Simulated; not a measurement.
**CuSn: response to strain**

CuSn is deformed so: equal xx and yy strain of +2 %. What stress and forces result, by LAPW, PAW and all-electron datasets made for the crystal?

Computed with an electronic-structure code (DFT PBEsol, scalar-relativistic, unless a step's input says otherwise).

**1. The starting structure**

The structure is hexagonal, space group P6_3/mmc (No. 194). The conventional cell has a = 4.190 Å, b = 4.190 Å, c = 5.086 Å, α = 90.00°, β = 90.00°, γ = 120.00°. Cu (site symmetry -3m) is surrounded by 2 Cu at 2.54 Å and 6 Sn at 2.73 Å. Around Sn (site symmetry -6m2) lie 6 Cu at 2.73 Å.

Structure file:

```
CELL_PARAMETERS angstrom
4.19000 0.00000 0.00000
-2.09500 3.62865 0.00000
0.00000 0.00000 5.08600
ATOMIC_POSITIONS crystal
Cu 0.00000 0.00000 0.00000
Cu 0.00000 0.00000 0.50000
Sn 0.33333 0.66667 0.25000
Sn 0.66667 0.33333 0.75000
```

Atoms are numbered in the order of the input: Cu1, Cu2, Sn3, Sn4.

**2. After the deformation**

Space group P6_3/mmc before, P6_3/mmc after.

**3. All-electron LAPW**

The input, input.yaml:

```yaml
crystal:
  lattice:
    - [4.2738015715, 0.0, 0.0]
    - [-2.1369007858, 3.7012207317, 0.0]
    - [0.0, 0.0, 5.086]
  atoms:
    - { symbol: Cu, position: [0.0, 0.0, 0.0] }
    - { symbol: Cu, position: [0.0, 0.0, 0.5] }
    - { symbol: Sn, position: [0.3333333333, 0.6666666667, 0.25] }
    - { symbol: Sn, position: [0.6666666667, 0.3333333333, 0.75] }
kpoints:
  mp_grid: { grid: [11, 11, 8] }
  band_path:
    path:
      - [0.0, 0.0, 0.0]
      - [0.5, 0.0, 0.0]
      - [0.3333333333, 0.3333333333, 0.0]
      - [0.0, 0.0, 0.0]
      - [0.0, 0.0, 0.5]
      - [0.5, 0.0, 0.5]
      - [0.3333333333, 0.3333333333, 0.5]
      - [0.0, 0.0, 0.5]
      - [0.5, 0.0, 0.5]
    npoints: 5
scf:
  occupations: { method: fermi_dirac, width: 0.08 }
hamiltonian:
  xc: pbesol
  pseudopotentials: { kind: all_electron, lapw: { basis_error: 0.0005 } }
output:
  forces: true
  stress: true
  eigenvalues: true
```

Started as:

```console
> dft run input.yaml --threads 1 --pin off --max-ram 4096MiB --backend cpu --events-out ev --progress --plain --runs-dir out
```

The log of the run:

```text
LAPW: plane waves up to 9.181 Å⁻¹, error target 5.0e-4 eV per atom; small_component_spin mean_spin; Cu in spheres of 1.271 Å, 19 of its electrons in bands, Dirac shells []; Sn in spheres of 1.316 Å, 22 of its electrons in bands, Dirac shells []
Engine: dft
Pseudopotentials: kind: all_electron
Pseudopotential: Cu, LAPW, valence charge 19, Koelling and Harmon's equation, gaussian nucleus
Pseudopotential: Sn, LAPW, valence charge 22, Koelling and Harmon's equation, gaussian nucleus
Functional definition: PBEsol
  exchange = pbesol_x
  correlation = pbesol_c
Crystal: 4 atoms, lattice volume = 80.452 Å³
Basis set: ecut = 321.15029225398877 eV, 1059 PW (Γ), exchange–correlation at level 2
Bands: 50, of which v1, the nominal top of the filled ones, is band 41 counted from 1 (40 counted from 0)
Symmetry: 24 space group operations
Space group: P63/mmc (ITA 194), of the structure as read, at distance tolerance 4.3e-5 Å
k-points: 80 of 968
Non-local potential: Cu, projectors of the file, none
Non-local potential: Sn, projectors of the file, none
Initial density: superposition of atomic densities (chi_scale 0.1, normalization cell, long waves kept (reshape's long-wave potential 0.00 eV rms))
Initial wavefunctions: plane waves of lowest kinetic energy (no species holds an atomic orbital)
Functional: x = pbesol(κ = 0.804, μ = 0.12345679012345678), c = pbesol(β = 0.046)
iter 1 solved again at ethr=2.66e-3 eV; its pass at ethr=1.00e-1 eV (dr2=2.18e0 eV) is discarded
SCF iter   1: F=—  HF=-426028.425607 eV  |F-HF|=—  |Δ(HF+E_count)|=         —  Δρ=4.67e-2  dr2=2.18e0  ethr=2.66e-3  ⟨swp⟩=2.0  Hψ=26400  notcnv=0
preconditioner: auto → LDOS  [metal: Δε(μ)=0.025 eV  Ē_g=15.331 eV  σ=0.080 eV  W_gap=0.08  n_scr=22 (ndim 8)  ℏωp=29.3 eV  f_vac=0.014  D(μ)=2.48/eV (n_scr^D=20)  β→1.0]
SCF iter   2: F=—  HF=-426028.499310 eV  |F-HF|=—  |Δ(HF+E_count)|=   7.37e-2  Δρ=1.68e-2  dr2=4.86e-1  ethr=2.66e-3  ⟨swp⟩=3.0  Hψ=12748  notcnv=0
iter 3 solved again at ethr=1.24e-5 eV; its pass at ethr=5.93e-4 eV (dr2=1.01e-2 eV) is discarded
SCF iter   3: F=—  HF=-426026.107475 eV  |F-HF|=—  |Δ(HF+E_count)|=    2.39e0  Δρ=3.75e-3  dr2=1.01e-2  ethr=1.24e-5  ⟨swp⟩=2.0  Hψ=20449  notcnv=0
SCF iter   4: F=—  HF=-426025.895788 eV  |F-HF|=—  |Δ(HF+E_count)|=         —  Δρ=1.34e-3  dr2=8.99e-4  ethr=1.23e-5  ⟨swp⟩=3.0  Hψ=12780  notcnv=0
the basis was enlarged: its passes take 91.2 KiB over the memory plan, 1 of 1 planned eigensolver slots
SCF iter   5: F=—  HF=-426025.895521 eV  |F-HF|=—  |Δ(HF+E_count)|=   2.67e-4  Δρ=5.68e-4  dr2=1.63e-4  ethr=1.10e-6  ⟨swp⟩=2.0  Hψ=11150  notcnv=0
SCF iter   6: F=—  HF=-426025.895522 eV  |F-HF|=—  |Δ(HF+E_count)|=   5.83e-7  Δρ=2.43e-4  dr2=3.21e-5  ethr=1.98e-7  ⟨swp⟩=2.0  Hψ=11147  notcnv=0
SCF iter   7: F=—  HF=-426025.895524 eV  |F-HF|=—  |Δ(HF+E_count)|=   1.98e-6  Δρ=7.02e-5  dr2=4.47e-6  ethr=3.92e-8  ⟨swp⟩=2.0  Hψ=11147  notcnv=0
SCF iter   8: F=—  HF=-426025.895523 eV  |F-HF|=—  |Δ(HF+E_count)|=   9.40e-7  Δρ=1.15e-5  dr2=1.92e-7  ethr=5.45e-9  ⟨swp⟩=2.0  Hψ=11147  notcnv=0
SCF iter   9: F=-426025.895523 eV  HF=-426025.895523 eV  |F-HF|=6.98e-10  |Δ(HF+E_count)|=   8.53e-8  Δρ=6.00e-7  dr2=5.01e-10  ethr=2.34e-10  ⟨swp⟩=2.0  Hψ=11147  notcnv=0
SCF 1 converged in 9 iterations: F = -426025.895523 eV  dr2 = 5.01e-10
NSCF: frozen V_eff on 41 k-points
SCF converged after 9 iterations
Free energy (F): -426025.895523 eV
Harris-Foulkes:  -426025.895523 eV  (|F-HF|=6.98e-10)
Internal energy: -426025.862925 eV  (E = F + TS)
E sigma→0 (E₀):  -426025.879224 eV
Entropy (-TS):   -0.032598 eV (-8.150 meV/atom)
Fermi energy:    13.821593 eV
--- Per-component energies (eV) ---
  E_band       = -2228.434660
  E_kinetic    = 444904.577453
  E_xc         = -12450.138842
  E_electrostatic = -858480.301535  (all electrons and nuclei)
  E_smearing   = -0.032598  (= −TS)
  E_closure    = 0.000000  (closes the sum)
  E_atoms      = -426008.715343  (free atoms, spherical and without spin; not in F)
  Σ components = -426025.895523   (vs F -426025.895523, Δ=0.00e0)
  Basis errors (estimates in eV, not in F): energy 2.0e-4 per atom: plane waves 1.6e-4 (9.0e-5 summed), levels above the bands 7.6e-37, relativity 4.5e-9, radial functions 3.7e-5, core shells 2.9e-7; eigenvalues (radial functions only) 6.5e-7; not estimated: angular momenta, meshes, grids; target (lapw.basis_error) 5.0e-4; muffin-tin radii Cu 1.271 Å, Sn 1.316 Å
--- Forces (eV/Å), atoms counted from 1 ---
  atom   1  Cu     0.00000000    -0.00000000     0.00000000
  atom   2  Cu     0.00000000    -0.00000000     0.00000000
  atom   3  Sn     0.00000000    -0.00000000     0.00000000
  atom   4  Sn    -0.00000000     0.00000000     0.00000000
  max |Σ_I F_I| component: 2.31e-18 eV/Å
--- Stress (GPa, compression-positive) ---
       -7.205203      -0.000000       0.000000
        0.000000      -7.205203      -0.000000
        0.000000      -0.000000      -6.087364
  P = ⅓ Tr σ = -6.8326 GPa (-68.326 kbar)
--- Band table (eV; the first three rows and the last of 80) ---
  k-point 0: bands = ["-115.2733", "-115.2732", "-98.7910", "-98.7859", "-71.1244", "-71.1235", "-71.0952", "-71.0952", "-71.0948", "-71.0948", "-56.3279", "-56.3279", "-56.3270", "-56.3226", "-56.3226", "-56.2671", "-7.4728", "-7.4728", "-7.4491", "-7.4137", "-7.4137", "-7.4093", "-7.4093", "-7.4050", "-7.3840", "-7.3840", "3.2951", "8.2993", "9.2359", "9.7829", "9.8525", "9.8525", "10.3844", "10.3844", "10.7901", "10.7901", "11.2950", "11.2950", "12.6837", "14.8324", "14.8324", "15.8899", "15.8899", "16.9127", "17.0923", "19.2986", "20.8601", "20.8601", "21.1733", "21.1733"]
  k-point 1: bands = ["-115.2733", "-115.2732", "-98.7908", "-98.7861", "-71.1244", "-71.1235", "-71.0951", "-71.0951", "-71.0948", "-71.0948", "-56.3277", "-56.3277", "-56.3247", "-56.3228", "-56.3228", "-56.2694", "-7.4728", "-7.4728", "-7.4471", "-7.4163", "-7.4163", "-7.4102", "-7.4102", "-7.4064", "-7.3806", "-7.3806", "3.3871", "7.5266", "9.8389", "9.8871", "9.8871", "9.9257", "10.4098", "10.4098", "10.7601", "10.7601", "11.2343", "11.2343", "12.7964", "14.9437", "14.9437", "15.9182", "15.9182", "17.0485", "17.0955", "18.9457", "20.4597", "20.4597", "20.7202", "20.7202"]
  k-point 2: bands = ["-115.2732", "-115.2732", "-98.7903", "-98.7867", "-71.1243", "-71.1236", "-71.0951", "-71.0951", "-71.0948", "-71.0948", "-56.3271", "-56.3271", "-56.3234", "-56.3234", "-56.3182", "-56.2759", "-7.4715", "-7.4715", "-7.4417", "-7.4304", "-7.4304", "-7.4105", "-7.4015", "-7.4015", "-7.3767", "-7.3767", "3.6621", "6.4877", "9.9873", "9.9873", "9.9982", "10.4827", "10.4827", "10.5538", "10.6691", "10.6691", "11.0835", "11.0835", "13.2939", "15.2371", "15.2371", "15.9846", "15.9846", "16.9988", "17.4314", "18.2762", "19.7655", "19.7655", "19.9294", "19.9294"]
  k-point 79: bands = ["-115.2732", "-115.2732", "-98.7885", "-98.7885", "-71.1239", "-71.1239", "-71.0950", "-71.0950", "-71.0950", "-71.0950", "-56.3253", "-56.3253", "-56.3253", "-56.3253", "-56.2971", "-56.2971", "-7.4504", "-7.4504", "-7.4367", "-7.4367", "-7.4061", "-7.4061", "-7.3999", "-7.3999", "-7.3967", "-7.3967", "6.6634", "6.6634", "9.2920", "9.2920", "9.7910", "9.7910", "10.5274", "10.5274", "10.7096", "10.7096", "10.7827", "10.7827", "11.2682", "11.2682", "11.7874", "11.7874", "18.8760", "18.8760", "20.7063", "20.7063", "21.8653", "21.8653", "22.5488", "22.5488"]
```

Wall time 2.4 min (1 thread of Arm Neoverse V1, shared host); peak memory 0.94 GiB.

This run gives: pressure -6.83 GPa; no gap.

**4. PAW on the default files**

The input, input.yaml:

```yaml
crystal:
  lattice:
    - [4.2738015715, 0.0, 0.0]
    - [-2.1369007858, 3.7012207317, 0.0]
    - [0.0, 0.0, 5.086]
  atoms:
    - { symbol: Cu, position: [0.0, 0.0, 0.0] }
    - { symbol: Cu, position: [0.0, 0.0, 0.5] }
    - { symbol: Sn, position: [0.3333333333, 0.6666666667, 0.25] }
    - { symbol: Sn, position: [0.6666666667, 0.3333333333, 0.75] }
kpoints:
  mp_grid: { grid: [11, 11, 8] }
scf:
  occupations: { method: fermi_dirac, width: 0.08 }
hamiltonian:
  xc: pbesol
  pseudopotentials: { kind: paw }
output:
  forces: true
  stress: true
  eigenvalues: true
  efg: { contact_densities: true }
```

Started as:

```console
> dft run input.yaml --threads 1 --pin off --max-ram 4096MiB --backend cpu --events-out ev --progress --plain --runs-dir out
```

The log of the run:

```text
Sn: output.efg is read without spin–orbit coupling, which moves field gradients at and beside such atoms by some per cent and up to a factor of two; PAW files take it under magnetization.noncollinear and magnetization.spin_orbit
Engine: dft
Pseudopotentials: kind: paw
Pseudopotential: Cu, paw, valence charge 19, recommended cutoff 420 eV (normal)
Pseudopotential: Sn, paw, valence charge 14, recommended cutoff 420 eV (normal)
Functional definition: PBEsol
  exchange = pbesol_x
  correlation = pbesol_c
Crystal: 4 atoms, lattice volume = 80.452 Å³
Basis set: ecut = 420 eV, 1583 PW (Γ), exchange–correlation on 60×60×72 points (8 copies of the dense FFT grid, shifted against one another)
Bands: 40, of which v1, the nominal top of the filled ones, is band 33 counted from 1 (32 counted from 0)
Symmetry: 24 space group operations
Space group: P63/mmc (ITA 194), of the structure as read, at distance tolerance 4.3e-5 Å
k-points: 80 of 968
Non-local potential: Cu, projectors of the file, l = 0: 3, l = 1: 2, l = 2: 3, l = 3: 1
Non-local potential: Sn, projectors of the file, l = 0: 2, l = 1: 2, l = 2: 2, l = 3: 2
PAW form: soft (Blöchl's): semilocal exchange-correlation on the pseudo side does not see the compensation charge
PAW frozen core: Cu, regenerated for the run's functional, and the local potential with it (the file was generated under x = pbe(κ = 0.804, μ = 0.2195149727645171), c = pbe(β = 0.06672455060314922))
PAW frozen core: Sn, regenerated for the run's functional, and the local potential with it (the file was generated under x = pbe(κ = 0.804, μ = 0.2195149727645171), c = pbe(β = 0.06672455060314922))
PAW one-centre angular grid: Cu, 590 points (default); XC on 64 Gauss nodes
PAW one-centre angular grid: Sn, 590 points (default); XC on 64 Gauss nodes
Initial density: superposition of atomic densities (neutral atoms: chi_scale 0, normalization atom), corrected by the library's trained network
Initial wavefunctions: pseudopotential atomic-orbital guess
Functional: x = pbesol(κ = 0.804, μ = 0.12345679012345678), c = pbesol(β = 0.046)
SCF iter   1: F=—  HF=-25077.159844 eV  |F-HF|=—  |Δ(HF+E_count)|=         —  Δρ=1.08e-2  dr2=5.62e-2  ethr=1.77e-3  ⟨swp⟩=6.7  Hψ=12836  notcnv=0  defer=24
preconditioner: auto → LDOS  [metal: Δε(μ)=0.018 eV  Ē_g=14.916 eV  σ=0.080 eV  W_gap=0.05  n_scr=22 (ndim 8)  ℏωp=29.3 eV  f_vac=0.015  D(μ)=1.59/eV (n_scr^D=8)  β→1.0]
SCF iter   2: F=—  HF=-25077.206778 eV  |F-HF|=—  |Δ(HF+E_count)|=   4.69e-2  Δρ=2.34e-2  dr2=2.48e-1  ethr=8.52e-5  ⟨swp⟩=2.0  Hψ=6946  notcnv=0  defer=94
SCF iter   3: F=—  HF=-25077.149673 eV  |F-HF|=—  |Δ(HF+E_count)|=   5.71e-2  Δρ=2.98e-3  dr2=4.42e-3  ethr=8.52e-5  ⟨swp⟩=2.0  Hψ=6212  notcnv=0  defer=94
SCF iter   4: F=—  HF=-25077.148763 eV  |F-HF|=—  |Δ(HF+E_count)|=   9.11e-4  Δρ=5.69e-4  dr2=1.59e-4  ethr=6.69e-6  ⟨swp⟩=2.0  Hψ=4637  notcnv=0  defer=74
SCF iter   5: F=—  HF=-25077.148729 eV  |F-HF|=—  |Δ(HF+E_count)|=   3.39e-5  Δρ=3.67e-5  dr2=6.48e-7  ethr=2.40e-7  ⟨swp⟩=2.5  Hψ=5027  notcnv=0  defer=76
SCF iter   6: F=—  HF=-25077.148730 eV  |F-HF|=—  |Δ(HF+E_count)|=   1.08e-6  Δρ=6.38e-6  dr2=3.05e-8  ethr=1.52e-10  ⟨swp⟩=8.9  Hψ=14800  notcnv=0
SCF iter   7: F=-25077.148730 eV  HF=-25077.148730 eV  |F-HF|=2.91e-11  |Δ(HF+E_count)|=   2.79e-9  Δρ=1.26e-6  dr2=1.05e-9  ethr=4.62e-11  ⟨swp⟩=2.5  Hψ=9767  notcnv=0
SCF 1 converged in 7 iterations: F = -25077.148730 eV  dr2 = 1.05e-9
SCF converged after 7 iterations
Free energy (F): -25077.148730 eV
Harris-Foulkes:  -25077.148730 eV  (|F-HF|=2.91e-11)
Internal energy: -25077.116137 eV  (E = F + TS)
E sigma→0 (E₀):  -25077.132433 eV
Entropy (-TS):   -0.032593 eV (-8.148 meV/atom)
Fermi energy:    11.876594 eV
--- Per-component energies (eV) ---
  E_band       = -1042.550932
  E_kinetic    = 972.212889
  E_local      = -12009.109932  (includes V_loc(G=0)·N_el)
  E_nonlocal   = 724.399485
  E_hartree    = 5653.762029
  E_xc         = -934.491220
  E_vxc        = -422.088826  (∫ρ·V_xc dr)
  E_paw        = -11386.893326  (= ΣΔE_a)
  E_vpaw       = -1615.488367  (= ΣTr[D̂ρ^β])
  E_aug_tail   = 0.000440  (compensation charges beyond the density's cutoff)
  E_ewald      = -8097.978587
  E_core_change = 0.982084  (= ΣΔE_core)
  E_smearing   = -0.032593  (= −TS)
  E_closure    = 0.000000  (closes the sum)
  Σ components = -25077.148730   (vs F -25077.148730, Δ=0.00e0)
--- Forces (eV/Å), atoms counted from 1 ---
  atom   1  Cu    -0.00000000    -0.00000000     0.00000000
  atom   2  Cu    -0.00000000     0.00000000     0.00000000
  atom   3  Sn    -0.00000000     0.00000000     0.00000000
  atom   4  Sn    -0.00000000    -0.00000000     0.00000000
  max |Σ_I F_I| component: 1.16e-17 eV/Å
--- Stress (GPa, compression-positive) ---
       -7.206797      -0.000000       0.000000
       -0.000000      -7.206797       0.000000
        0.000000       0.000000      -6.085550
  P = ⅓ Tr σ = -6.8330 GPa (-68.330 kbar)
--- PAW observables at the nuclei: V_zz in 10²¹ V/m², potentials from the cell's mean, atoms counted from 1 ---
  atom   1  Cu V_zz =    -3.003865   η = 0.0000   by run symmetry: allowed
            electrostatic potential = -3758.386790 V   contact ρ = 147256.401275 e/Å³
  atom   2  Cu V_zz =    -3.003865   η = 0.0000   by run symmetry: allowed
            electrostatic potential = -3758.386790 V   contact ρ = 147256.401275 e/Å³
  atom   3  Sn V_zz =    +6.271709   η = 0.0000   by run symmetry: allowed
            electrostatic potential = -8174.644513 V   contact ρ = 1234604.391326 e/Å³
  atom   4  Sn V_zz =    +6.271709   η = 0.0000   by run symmetry: allowed
            electrostatic potential = -8174.644513 V   contact ρ = 1234604.391326 e/Å³
--- Band table (eV; the first three rows and the last of 80) ---
  k-point 0: bands = ["-100.7395", "-100.7345", "-58.2736", "-58.2736", "-58.2709", "-58.2684", "-58.2684", "-58.2110", "-9.4219", "-9.4219", "-9.3994", "-9.3597", "-9.3597", "-9.3554", "-9.3551", "-9.3551", "-9.3334", "-9.3334", "1.3485", "6.3533", "7.2904", "7.8382", "7.9072", "7.9072", "8.4389", "8.4389", "8.8437", "8.8437", "9.3498", "9.3498", "10.7394", "12.8876", "12.8876", "13.9462", "13.9462", "14.9676", "15.1468", "17.3529", "18.9167", "18.9167"]
  k-point 1: bands = ["-100.7393", "-100.7347", "-58.2734", "-58.2734", "-58.2687", "-58.2686", "-58.2686", "-58.2132", "-9.4218", "-9.4218", "-9.3975", "-9.3629", "-9.3629", "-9.3568", "-9.3564", "-9.3564", "-9.3291", "-9.3291", "1.4405", "5.5807", "7.8942", "7.9417", "7.9417", "7.9802", "8.4642", "8.4642", "8.8138", "8.8138", "9.2891", "9.2891", "10.8519", "12.9990", "12.9990", "13.9746", "13.9746", "15.1035", "15.1499", "17.0002", "18.5161", "18.5161"]
  k-point 2: bands = ["-100.7387", "-100.7353", "-58.2729", "-58.2729", "-58.2692", "-58.2692", "-58.2622", "-58.2197", "-9.4202", "-9.4202", "-9.3920", "-9.3777", "-9.3777", "-9.3609", "-9.3480", "-9.3480", "-9.3246", "-9.3246", "1.7156", "4.5416", "8.0419", "8.0419", "8.0535", "8.5372", "8.5372", "8.6085", "8.7228", "8.7228", "9.1382", "9.1382", "11.3492", "13.2926", "13.2926", "14.0410", "14.0410", "15.0528", "15.4866", "16.3315", "17.8216", "17.8216"]
  k-point 79: bands = ["-100.7370", "-100.7370", "-58.2711", "-58.2711", "-58.2711", "-58.2711", "-58.2410", "-58.2410", "-9.4000", "-9.4000", "-9.3857", "-9.3857", "-9.3531", "-9.3531", "-9.3478", "-9.3478", "-9.3439", "-9.3439", "4.7180", "4.7180", "7.3463", "7.3463", "7.8454", "7.8454", "8.5815", "8.5815", "8.7645", "8.7645", "8.8370", "8.8370", "9.3226", "9.3226", "9.8420", "9.8420", "16.9316", "16.9316", "18.7611", "18.7611", "19.9191", "19.9191"]
```

Run time: 19 s. Hardware: 1 thread of Arm Neoverse V1, shared host; peak memory 0.52 GiB.

This run gives: pressure -6.83 GPa; no gap; Vzz Cu1 -3.00 (η = 0.00), Sn3 6.27 (η = 0.00) (10²¹ V/m²).

(Continued in part 2 of 2.)
